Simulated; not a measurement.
# AlB2Sb3: one candidate of a structure search, part 4 of 4

Where does this trial cell of AlB2Sb3 go when cell and atoms are let free?

DFT PBE, scalar-relativistic, plane waves, PAW.

## Step 5: A run with other settings

File input.yaml:

```yaml
crystal:
  lattice:
    - [-1.03677061, 1.03677061, 4.53666576]
    - [1.03677061, -1.03677061, 4.53666576]
    - [1.03677061, 1.03677061, -4.53666576]
  atoms:
    - { symbol: Al, position: [0.0, 0.0, 0.0] }
    - { symbol: B, position: [0.6757968432, 0.6757968432, 0.0] }
    - { symbol: B, position: [0.3242031568, 0.3242031568, 0.0] }
    - { symbol: Sb, position: [0.1009399383, 0.6009399383, 0.5] }
    - { symbol: Sb, position: [0.3990600617, 0.8990600617, 0.5] }
    - { symbol: Sb, position: [0.75, 0.25, 0.5] }
basis:
  ecutwfc: 420
kpoints:
  mp_grid: { grid: [12, 12, 12] }
hamiltonian:
  xc: pbe
scf:
  occupations: { method: gaussian, width: 0.01 }
  max_iter: 75
output:
  forces: true
  eigenvalues: true
  stress: true
```

Run with:

```console
> dft run input.yaml --threads 1 --pin off --max-ram 2560MiB --backend cpu --events-out ev --progress --plain --runs-dir out
```

What it wrote:

```text
Warning: RAYON_NUM_THREADS=1 ignored (pool sized by the plan → 1); use --threads N
basis.fft_grid_basis auto: the FFT boxes are laid along the combinations [[1, 0, 1], [0, 1, 1], [0, 0, 1]] of the cell's own vectors, 2.074, 2.074 and 4.768 Å long. The dense box has 15×15×32 points. Along the cell's own vectors, as sized, it would have 32×32×32, 4.55 times as many. Of the 8 symmetry operations that the crystal satisfies within crystal.symmetry.tolerance (time reversal apart; of a slab, those that keep its plane) the dense box along the cell's own vectors carries 8, and the one as laid loses 6 of those. basis.fft_grid_basis: typed keeps the cell's own vectors: state it where this run's energies or levels are differenced outside the engine with another run's, or held beside a run that keeps those vectors.
Engine: dft, x86_64-unknown-linux-gnu
Pseudopotentials: kind: paw
Pseudopotential: Al, paw, valence charge 3, recommended cutoff 420 eV (normal), Al.paw
Pseudopotential: B, paw, valence charge 3, recommended cutoff 420 eV (normal), B.paw
Pseudopotential: Sb, paw, valence charge 15, recommended cutoff 420 eV (normal), Sb.paw
Functional definition: PBE
  parameter kappa = 0.804
  parameter beta = 0.06672455060314922
  exchange = pbe_x(kappa = kappa, mu = beta*pi^2/3)
  correlation = pbe_c(beta = beta)
Crystal: 6 atoms, lattice volume = 19.506 Å³
Basis set: ecut = 420 eV, 395 PW (Γ), FFT grids on a1+a3, a2+a3, a3, exchange–correlation on 30×30×64 points (8 copies of the dense FFT grid, shifted against one another)
Bands: 33, of which v1, the nominal top of the filled ones, is band 27 counted from 1 (26 counted from 0)
Symmetry: 8 space group operations
Space group: I-4m2 (ITA 119), of the structure as read, at distance tolerance 2.7e-5 Å
k-points: 163 of 1728 (time reversal used)
Non-local potential: Al, projectors of the file, l = 0: 2, l = 1: 2, l = 2: 1
Non-local potential: B, projectors of the file, l = 0: 2, l = 1: 2, l = 2: 1
Non-local potential: Sb, projectors of the file, l = 0: 2, l = 1: 2, l = 2: 2, l = 3: 2
PAW form: soft (Blöchl's): semilocal exchange-correlation on the pseudo side does not see the compensation charge
PAW one-centre angular grid: Al, 110 points (default); XC on 64 Gauss nodes
PAW one-centre angular grid: B, 110 points (default); XC on 64 Gauss nodes
PAW one-centre angular grid: Sb, 590 points (default); XC on 64 Gauss nodes
Initial density: superposition of atomic densities (neutral atoms: chi_scale 0, normalization atom), corrected by the library's trained network
Initial wavefunctions: pseudopotential atomic-orbital guess
Functional: x = pbe(κ = 0.804, μ = 0.2195149727645171), c = pbe(β = 0.06672455060314922)
SCF iter   1: F=—  HF=-20919.566704 eV  |F-HF|=—  |Δ(HF+E_count)|=         —  Δρ=2.88e0  dr2=3.51e3  ethr=1.77e-3  ⟨swp⟩=92.2  Hψ=209859  notcnv=3  defer=458
preconditioner: auto → LDOS  [insulator: Δε(μ)=0.011 eV  Ē_g=31.251 eV  σ=0.010 eV  W_gap=0.57  n_scr=12 (ndim 8)  ℏωp=55.8 eV  f_vac=0.024  D(μ)=3.02/eV (n_scr^D=50)  ε∞_Penn≈4.2  β→1.0]
SCF iter   2: F=—  HF=-21678.790212 eV  |F-HF|=—  |Δ(HF+E_count)|=    7.59e2  Δρ=4.28e0  dr2=7.79e3  ethr=1.77e-3  ⟨swp⟩=45.5  Hψ=228135  notcnv=438  defer=991
SCF iter   3: F=—  HF=-20205.688762 eV  |F-HF|=—  |Δ(HF+E_count)|=    1.47e3  Δρ=1.95e0  dr2=1.54e3  ethr=1.77e-3  ⟨swp⟩=26.4  Hψ=99037  notcnv=0  defer=747
SCF iter   4: F=—  HF=-19903.930136 eV  |F-HF|=—  |Δ(HF+E_count)|=    3.02e2  Δρ=6.36e-1  dr2=9.51e1  ethr=1.77e-3  ⟨swp⟩=23.3  Hψ=77861  notcnv=0  defer=746
SCF iter   5: F=—  HF=-19880.801519 eV  |F-HF|=—  |Δ(HF+E_count)|=    2.31e1  Δρ=3.25e-1  dr2=2.23e1  ethr=1.77e-3  ⟨swp⟩=15.7  Hψ=37352  notcnv=0  defer=723
SCF iter   6: F=—  HF=-19875.396164 eV  |F-HF|=—  |Δ(HF+E_count)|=    5.41e0  Δρ=7.92e-2  dr2=6.15e-1  ethr=1.77e-3  ⟨swp⟩=15.8  Hψ=34024  notcnv=0  defer=665
SCF iter   7: F=—  HF=-19875.208556 eV  |F-HF|=—  |Δ(HF+E_count)|=   1.88e-1  Δρ=3.73e-2  dr2=1.41e-1  ethr=1.14e-3  ⟨swp⟩=10.6  Hψ=16533  notcnv=0  defer=431
SCF iter   8: F=—  HF=-19875.174262 eV  |F-HF|=—  |Δ(HF+E_count)|=   3.43e-2  Δρ=1.76e-2  dr2=4.22e-2  ethr=2.62e-4  ⟨swp⟩=11.5  Hψ=21199  notcnv=0  defer=398
SCF iter   9: F=—  HF=-19875.161516 eV  |F-HF|=—  |Δ(HF+E_count)|=   1.27e-2  Δρ=2.29e-3  dr2=8.21e-4  ethr=7.81e-5  ⟨swp⟩=10.0  Hψ=21286  notcnv=0  defer=369
SCF iter  10: F=—  HF=-19875.162114 eV  |F-HF|=—  |Δ(HF+E_count)|=   5.98e-4  Δρ=5.24e-4  dr2=3.15e-5  ethr=1.52e-6  ⟨swp⟩=11.7  Hψ=30947  notcnv=0  defer=199
automatic band count: iteration 10 solves 32 bands in place of 33: the levels show a gap, and the empty bands left out lie too high to hold charge; the band table lists the bands solved (type scf.n_extra_bands for more)
SCF iter  11: F=—  HF=-19875.162110 eV  |F-HF|=—  |Δ(HF+E_count)|=   4.43e-6  Δρ=1.54e-4  dr2=2.94e-6  ethr=5.83e-8  ⟨swp⟩=8.1  Hψ=24126  notcnv=1  defer=152
SCF iter  12: F=—  HF=-19875.162110 eV  |F-HF|=—  |Δ(HF+E_count)|=   3.68e-7  Δρ=4.57e-5  dr2=1.84e-7  ethr=5.45e-9  ⟨swp⟩=7.5  Hψ=20070  notcnv=0  defer=125
SCF iter  13: F=-19875.162110 eV  HF=-19875.162110 eV  |F-HF|=2.39e-8  |Δ(HF+E_count)|=   1.38e-7  Δρ=1.25e-5  dr2=2.80e-8  ethr=1.85e-10  ⟨swp⟩=51.6  Hψ=116521  notcnv=0
Error: refused after 13 iterations: one_centre_occupation = 2.18e0 (threshold 2.00e0); read on the Al atom at site 0 (counted from 0), in its partial waves of l = 2. The loop had accepted its state. The figure is how many electrons the atom's PAW partial-wave expansion lays in one spin orbital inside its sphere. Of a state that the partial waves describe, at an atom whose sphere does not reach far into another's, it is at most what a level can hold: about one, and more with the corrected tetrahedra; the threshold leaves room over one. Most likely the run has filled a ghost state, a level that the dataset's projectors bind and the atom lacks (a dataset that is sound under one functional can have one under another), or spheres, of atoms or of an atom and its images, overlap so deeply that the expansion counts electrons twice. The SCF's residuals do not see that, and the energy, the forces and the levels can be wrong by many eV: no result is given. To try: another dataset for the element (`hamiltonian.pseudopotentials`: `source: dft` if the run read another table, another `kind`, or another file under `paw`); where atoms stand so close that spheres overlap deeply, one of a smaller sphere or a norm-conserving one, and a check of the cell and the positions; where they do not, in a run that starts from atoms and not from what this one saved, a damped mixing, which may end on a state that leaves the ghost empty: `scf.mixing.preconditioner: none` with `scf.mixing.beta` at its default or smaller; at another step of the mixing, smaller or larger, or under a restart policy an SCF can converge to a state of higher free energy: the input reference at `scf.mixing.restart` says how to compare two converged runs, both of this deck on this dataset (the refused run is not one); this check reads filled levels alone, so hold a damped run's empty levels and gap against another dataset's. If no spheres overlap deeply and the dataset is of this program's library, report it, with the deck
```

Wall time 3.1 min (1 thread of Intel Xeon at 2.50GHz (Skylake/Cascade Lake), shared host); peak memory 0.37 GiB.

## Step 6: Diagnosis

The SCF settled after 13 cycles, but the program rejected the state: the PAW expansion on Al puts 2.18 electrons into one spin orbital, where Pauli's rule allows one and the program refuses over 2. Such a state lies outside what the potentials can describe, so there is no result.

The structure is shrunk by the factor 0.529 between bohr and ångström. The shortest distance in the input is 1.24 Å, between atoms 2 (B) and 6 (Sb).

The cure: give the lengths in the unit that the input reads.

## Step 7: Summary of results

This closing draws on all 4 parts. Changes of volume or cell count from the first structure of part 1.

| quantity | value |
| --- | --- |
| symmetry at the end (tolerance 0.02 Å) | space group I-4m2 (No. 119) |
| conventional cell | a = 3.918 Å, b = 3.918 Å, c = 17.146 Å, α = 90.00°, β = 90.00°, γ = 90.00° |
| volume | 21.94 Å³/atom |
| energy over the elements | +0.33 eV/atom |
| gap on the mesh | 0.25 eV |

In words: The space group I-4m2 (No. 119) is kept, and the volume per atom grows by 8.5 % from the first guess. With a positive formation energy it can't be a ground state. No finished test with a distortion of lower symmetry is shown, so the end may be a saddle point. Spin-orbit coupling is left out, which matters for the bands of Sb.
